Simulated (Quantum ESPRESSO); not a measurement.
Here is a Quantum ESPRESSO 7.5 calculation.

Contents of pw.in:

```
&CONTROL
  calculation = 'scf'
  prefix = 'pwscf'
  outdir = './tmp'
  pseudo_dir = './pseudo'
  tprnfor = .true.
  tstress = .true.
  disk_io = 'low'
/
&SYSTEM
  ibrav = 0
  nat = 2
  ntyp = 2
  ecutwfc = 55
  ecutrho = 440
  nbnd = 12
  occupations = 'smearing'
  smearing = 'fd'
  degauss = 0.00367493
/
&ELECTRONS
  conv_thr = 4d-10
  electron_maxstep = 120
  mixing_beta = 0.5
/
ATOMIC_SPECIES
Sr    87.6200 Sr_pbe_v1.uspp.F.UPF
Mg    24.3050 Mg.pbe-n-kjpaw_psl.0.3.0.UPF
CELL_PARAMETERS angstrom
   2.0418069193    1.1788377745    5.5224155537
  -2.0418069193    1.1788377745    5.5224155537
   0.0000000000   -2.3576755490    5.5224155537
ATOMIC_POSITIONS crystal
Sr     0.5000000000    0.5000000000    0.5000000000
Mg     0.0000000000    0.0000000000    0.0000000000
K_POINTS automatic
8 8 8 0 0 0
```

pp_density.in

```
&INPUTPP
  prefix = 'pwscf'
  outdir = './tmp'
  filplot = 'density.dat'
  plot_num = 0
/
&PLOT
  nfile = 1
  filepp(1) = 'density.dat'
  iflag = 3
  output_format = 6
  fileout = 'density.cube'
/
```

File pp_potential.in:

```
&INPUTPP
  prefix = 'pwscf'
  outdir = './tmp'
  filplot = 'potential.dat'
  plot_num = 11
/
&PLOT
  nfile = 1
  filepp(1) = 'potential.dat'
  iflag = 3
  output_format = 6
  fileout = 'potential.cube'
/
```

Potentials or basis: SSSP 1.3 efficiency PBE.

The run is started by

```console
$ OMP_NUM_THREADS=1 pw.x -in pw.in > pw.out
$ OMP_NUM_THREADS=1 pp.x -in pp_density.in > pp_density.out
$ OMP_NUM_THREADS=1 pp.x -in pp_potential.in > pp_potential.out
```

Question: Predict the band gap on the k mesh.

Answer: None (metal or under the smearing width).

Question: What does it give for the pressure?

Answer: 0.1 GPa.

Stress tensor (GPa, compression positive):
```
-0.28  0.00  0.00
 0.00 -0.28  0.00
 0.00  0.00  0.82
```

The PBE single point behind this (2 atoms in its input) took 62 s of wall time on one thread of Intel Xeon Platinum 8488C (Sapphire Rapids). The host was shared with other jobs, which can slow a run.
